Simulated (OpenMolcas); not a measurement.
# Pd⁵⁺ among point charges: CASSCF and CASPT2 levels and susceptibility, part 2 of 2

Aim: the splitting of the states of Pd⁵⁺ in the field of 4 point charges, its lowest levels with spin-orbit coupling and its magnetic susceptibility.

OpenMolcas 26.06; ANO-RCC-VTZP, DKH2, active space 5 electrons in 5 orbitals (4d), orbitals: per spin and parity. Surroundings: 4 point charges of -1.5 e arranged as a square (D4h), 1.86 Å from the ion. Earlier steps stand in the parts before.

## (7) CASPT2: IPEA 0.25, imaginary shift 0.1 (closed shells correlated: 4s 4p)

Input file a.inp:

```
>>> COPY JOB001 $Project.JobIph
&CASPT2
Multistate=1 1
Frozen=8 6
IPEA=0.25
Imaginary=0.1
MaxIter=60
WThr=0.0 0.3 0.05
PrWF=0.5
NoMix
>>> COPY JOB002 $Project.JobIph
&CASPT2
Multistate=24 1 2 3 4 5 6 7 8 9 10 11 12 13 14 15 16 17 18 19 20 21 22
23 24
NoMult
Frozen=8 6
IPEA=0.25
Imaginary=0.1
MaxIter=60
WThr=0.0 0.3 0.05
PrWF=0.5
NoMix
>>> COPY JOB003 $Project.JobIph
&CASPT2
Multistate=75 1 2 3 4 5 6 7 8 9 10 11 12 13 14 15 16 17 18 19 20 21 22
23 24 25 26 27 28 29 30 31 32 33 34 35 36 37 38 39 40 41 42 43 44 45 46
47 48 49 50 51 52 53 54 55 56 57 58 59 60 61 62 63 64 65 66 67 68 69 70
71 72 73 74 75
NoMult
Frozen=8 6
IPEA=0.25
Imaginary=0.1
MaxIter=60
WThr=0.0 0.3 0.05
PrWF=0.5
NoMix
```

Launch:

```
> OMP_NUM_THREADS=1 MOLCAS_MEM=1689 MOLCAS_PROJECT=a pymolcas a.inp > a.log
```

Standard output:

```text
Orbital specifications:
      -----------------------

      Symmetry species                           1   2
                                                ag  au
      Frozen orbitals                            8   6
      Inactive orbitals                          1   3
      Active orbitals                            5   0
      Secondary orbitals                        22  23
      Deleted orbitals                           0   0
      Number of basis functions                 36  32
Type of calculation                        SS-CASPT2
      Fock operator                              state-specific
      IPEA shift                                 0.25
      Real shift                                 0.00
      Imaginary shift                            0.10
      The input orbitals will be transformed to quasi-canonical
Reference energy:       -5044.4842224373
      E2 (Non-variational):      -0.3565207589
      Shift correction:          -0.0000824315
      E2 (Variational):          -0.3566031904
      Total energy:           -5044.8408256277
      Residual norm:              0.0000001271
      Reference weight:           0.95152
      Contributions to the CASPT2 correlation energy
      Active & Virtual Only:         -0.0660296473
      One Inactive Excited:          -0.1880690206
      Two Inactive Excited:          -0.1024220910
::    CASPT2 Root  1     Total energy:  -5044.84082563
Orbital specifications:
      -----------------------

      Symmetry species                           1   2
                                                ag  au
      Frozen orbitals                            8   6
      Inactive orbitals                          1   3
      Active orbitals                            5   0
      Secondary orbitals                        22  23
      Deleted orbitals                           0   0
      Number of basis functions                 36  32
Type of calculation                        SS-CASPT2
      Fock operator                              state-specific
      IPEA shift                                 0.25
      Real shift                                 0.00
      Imaginary shift                            0.10
      The input orbitals will be transformed to quasi-canonical
Reference energy:       -5044.3613553441
      E2 (Non-variational):      -0.3706795628
      Shift correction:          -0.0000876551
      E2 (Variational):          -0.3707672179
      Total energy:           -5044.7321225620
      Residual norm:              0.0000000444
      Reference weight:           0.94942
      Contributions to the CASPT2 correlation energy
      Active & Virtual Only:         -0.0757968024
      One Inactive Excited:          -0.1899465871
      Two Inactive Excited:          -0.1049361732
Reference energy:       -5044.3613553441
      E2 (Non-variational):      -0.3706795701
      Shift correction:          -0.0000876551
      E2 (Variational):          -0.3707672252
      Total energy:           -5044.7321225693
      Residual norm:              0.0000000444
      Reference weight:           0.94942
      Contributions to the CASPT2 correlation energy
      Active & Virtual Only:         -0.0757968108
      One Inactive Excited:          -0.1899465881
      Two Inactive Excited:          -0.1049361712
::    CASPT2 Root  1     Total energy:  -5044.73212256
::    CASPT2 Root  2     Total energy:  -5044.73212257
::    CASPT2 Root  3     Total energy:  -5044.73225640
::    CASPT2 Root  4     Total energy:  -5044.71460080
::    CASPT2 Root  5     Total energy:  -5044.71879915
::    CASPT2 Root  6     Total energy:  -5044.71514171
::    CASPT2 Root  7     Total energy:  -5044.71514172
::    CASPT2 Root  8     Total energy:  -5044.70700538
::    CASPT2 Root  9     Total energy:  -5044.70644081
::    CASPT2 Root 10     Total energy:  -5044.70489513
::    CASPT2 Root 11     Total energy:  -5044.70489513
::    CASPT2 Root 12     Total energy:  -5044.69407272
::    CASPT2 Root 13     Total energy:  -5044.69181206
::    CASPT2 Root 14     Total energy:  -5044.68171905
::    CASPT2 Root 15     Total energy:  -5044.67050615
::    CASPT2 Root 16     Total energy:  -5044.66281826
::    CASPT2 Root 17     Total energy:  -5044.66281825
::    CASPT2 Root 18     Total energy:  -5044.62102936
::    CASPT2 Root 19     Total energy:  -5044.60541913
::    CASPT2 Root 20     Total energy:  -5044.60541912
::    CASPT2 Root 21     Total energy:  -5044.59364049
::    CASPT2 Root 22     Total energy:  -5044.58611982
::    CASPT2 Root 23     Total energy:  -5044.58611983
::    CASPT2 Root 24     Total energy:  -5044.57240138
Orbital specifications:
      -----------------------

      Symmetry species                           1   2
                                                ag  au
      Frozen orbitals                            8   6
      Inactive orbitals                          1   3
      Active orbitals                            5   0
      Secondary orbitals                        22  23
      Deleted orbitals                           0   0
      Number of basis functions                 36  32
Type of calculation                        SS-CASPT2
      Fock operator                              state-specific
      IPEA shift                                 0.25
      Real shift                                 0.00
      Imaginary shift                            0.10
      The input orbitals will be transformed to quasi-canonical
Reference energy:       -5044.2916016731
      E2 (Non-variational):      -0.3724228101
      Shift correction:          -0.0000872705
      E2 (Variational):          -0.3725100807
      Total energy:           -5044.6641117537
      Residual norm:              0.0000007879
      Reference weight:           0.94927
      Contributions to the CASPT2 correlation energy
      Active & Virtual Only:         -0.0727777442
      One Inactive Excited:          -0.1998429829
      Two Inactive Excited:          -0.0998020830
Reference energy:       -5044.2903619073
      E2 (Non-variational):      -0.3742303948
      Shift correction:          -0.0000889621
      E2 (Variational):          -0.3743193568
      Total energy:           -5044.6646812642
      Residual norm:              0.0000009164
      Reference weight:           0.94875
      Contributions to the CASPT2 correlation energy
      Active & Virtual Only:         -0.0731214940
      One Inactive Excited:          -0.2016235976
      Two Inactive Excited:          -0.0994853032
::    CASPT2 Root  1     Total energy:  -5044.66411175
::    CASPT2 Root  2     Total energy:  -5044.66468126
::    CASPT2 Root  3     Total energy:  -5044.66468127
::    CASPT2 Root  4     Total energy:  -5044.66471222
::    CASPT2 Root  5     Total energy:  -5044.66054628
::    CASPT2 Root  6     Total energy:  -5044.65772457
::    CASPT2 Root  7     Total energy:  -5044.65772456
::    CASPT2 Root  8     Total energy:  -5044.65608422
::    CASPT2 Root  9     Total energy:  -5044.65558897
::    CASPT2 Root 10     Total energy:  -5044.65221739
::    CASPT2 Root 11     Total energy:  -5044.65077564
::    CASPT2 Root 12     Total energy:  -5044.65077564
::    CASPT2 Root 13     Total energy:  -5044.64983299
::    CASPT2 Root 14     Total energy:  -5044.65142130
::    CASPT2 Root 15     Total energy:  -5044.65142130
::    CASPT2 Root 16     Total energy:  -5044.64441859
::    CASPT2 Root 17     Total energy:  -5044.64411086
::    CASPT2 Root 18     Total energy:  -5044.64452657
::    CASPT2 Root 19     Total energy:  -5044.64425486
::    CASPT2 Root 20     Total energy:  -5044.64425486
::    CASPT2 Root 21     Total energy:  -5044.64037940
::    CASPT2 Root 22     Total energy:  -5044.63487690
::    CASPT2 Root 23     Total energy:  -5044.63487690
::    CASPT2 Root 24     Total energy:  -5044.63093390
::    CASPT2 Root 25     Total energy:  -5044.63089843
::    CASPT2 Root 26     Total energy:  -5044.62971498
::    CASPT2 Root 27     Total energy:  -5044.63061172
::    CASPT2 Root 28     Total energy:  -5044.62586696
::    CASPT2 Root 29     Total energy:  -5044.62586696
::    CASPT2 Root 30     Total energy:  -5044.62460117
```

Time for this run: 12 s (1 thread of Arm Neoverse V2, shared host).

SS-CASPT2: lowest energy less the reference's lowest, -0.3566 hartree; reference weights 0.940 to 0.952.

Spin-free states, with their symmetry labels:

```csv
state,degeneracy,E (cm-1),free-ion L (%)
6A1,1,0,S (100)
4B1,1,23828,G (65)
4E,2,23858,G (65)
4B2,1,26782,G (83)
4E,2,27584,G (62)
4A2,1,27703,G (77)
4A1,1,29370,G (100)
4A1,1,29494,G (100)
4E,2,29833,G (55)
4B1,1,32209,D (67)
4B2,1,32705,D (80)
4A1,1,34920,D (100)
4A2,1,37381,P (77)
2A1,1,38652,I (73)
2E,2,38659,I (71)
2B2,1,38784,I (70)
4E,2,39068,P (52)
2A2,1,39567,I (72)
2E,2,40186,I (84)
2B1,1,40546,I (85)
2A1,1,40655,I (79)
2B2,1,41395,I (68)
2E,2,41569,F (58)
2E,2,41711,I (84)
```

With spin-orbit coupling:

| E (cm-1) | Degeneracy | Label | 2S+1 | g |
| --- | --- | --- | --- | --- |
| 0 | 2 | E1/2 | 6 | 1.99 5.98 5.98 |
| 9 | 2 | E3/2 | 6 | 0.27 0.27 5.97 |
| 26 | 2 | E3/2 | 6 | 0.27 0.27 9.96 |
| 22320 | 2 | E1/2 | 4 | 2.23 2.23 2.49 |
| 22390 | 2 | E3/2 | 4 | 0.98 5.28 5.28 |
| 22960 | 2 | E1/2 | 4 | 2.16 2.16 5.46 |
| 23800 | 2 | E3/2 | 4 | 1.48 2.27 2.27 |
| 24380 | 2 | E1/2 | 4 | 0.34 0.34 4.82 |
| 24640 | 2 | E3/2 | 4 | 0.02 0.02 1.13 |
| 26490 | 2 | E3/2 | 4 | 2.72 4.77 4.77 |
| 26750 | 2 | E1/2 | 4 | 1.11 1.11 5.49 |
| 26840 | 2 | E1/2 | 4 | 0.97 0.97 9.18 |
| 27130 | 2 | E3/2 | 4 | 0.34 0.34 3.43 |
| 27640 | 2 | E1/2 | 4 | 0.32 0.32 5.13 |
| 27940 | 2 | E1/2 | 4 | 0.76 3.53 3.53 |
| 28080 | 2 | E3/2 | 4 | 0.34 0.34 1.88 |
| 28670 | 2 | E3/2 | 4 | 0.80 0.80 5.74 |
| 29020 | 2 | E1/2 | 4 | 0.74 1.97 1.97 |
| 29240 | 2 | E3/2 | 4 | 0.20 0.20 5.03 |
| 29240 | 2 | E1/2 | 4 | 2.43 3.98 3.98 |
| 29450 | 2 | E1/2 | 4 | 1.83 6.64 6.64 |
| 29460 | 2 | E3/2 | 4 | 0.33 0.33 5.76 |
| 29660 | 2 | E3/2 | 4 | 1.48 1.48 4.70 |
| 29690 | 2 | E1/2 | 4 | 3.19 3.39 3.39 |

Powder χT (cm³ K/mol): 2.96 at 2 K, 3.62 at 5 K, 4.02 at 10 K, 4.24 at 20 K, 4.33 at 50 K, 4.35 at 100 K, 4.35 at 150 K, 4.35 at 200 K, 4.35 at 250 K, 4.35 at 300 K.

## (8) The methods side by side

A. CASSCF
B. SS-CASPT2, IPEA 0.25, imaginary shift 0.1 (closed shells correlated: 4s 4p)

```
method  ground state  first gap with spin-orbit (cm-1)  χT at 300 K
     A           6A1                              10.5         4.36
     B           6A1                               9.2         4.35
```

## (9) What came out

What follows sums up all 2 parts.

```
                 quantity                                                                        value
                   method  SS-CASPT2, IPEA 0.25, imaginary shift 0.1 (closed shells correlated: 4s 4p)
   spin-free ground state                                              6A1, 1-fold in its orbital part
             lowest level                                            2-fold E1/2, g = 1.99, 5.98, 5.98
               next level                                                                     9.2 cm⁻¹
              χT at 300 K                                                               4.35 cm³ K/mol
effective moment at 300 K                                                                      5.90 μB
```

Cost by method:

| method | time of its own steps | time with the reference |
| --- | --- | --- |
| A. CASSCF | 23 s | 23 s |
| B. SS-CASPT2, IPEA 0.25, imaginary shift 0.1, +4s 4p | 12 s | 35 s |

Times are of one thread on a shared host.

The spin-free ground state (6A1) comes to 100 % from free-ion S terms and keeps the highest spin of the shell. χT at 300 K is 4.35, against 4.39 cm³ K/mol for the spin alone, as a half-filled shell (L = 0) has no orbital moment. An active space of the d shell alone favours high spin; real ions in strong fields can be low spin. The field of point charges can differ much from that of real complexes. With metal d orbitals alone active, the gaps between spin states are rough; where two lie within a few thousand cm-1, their order is open. This is an electrostatic model: the charges have no orbitals.
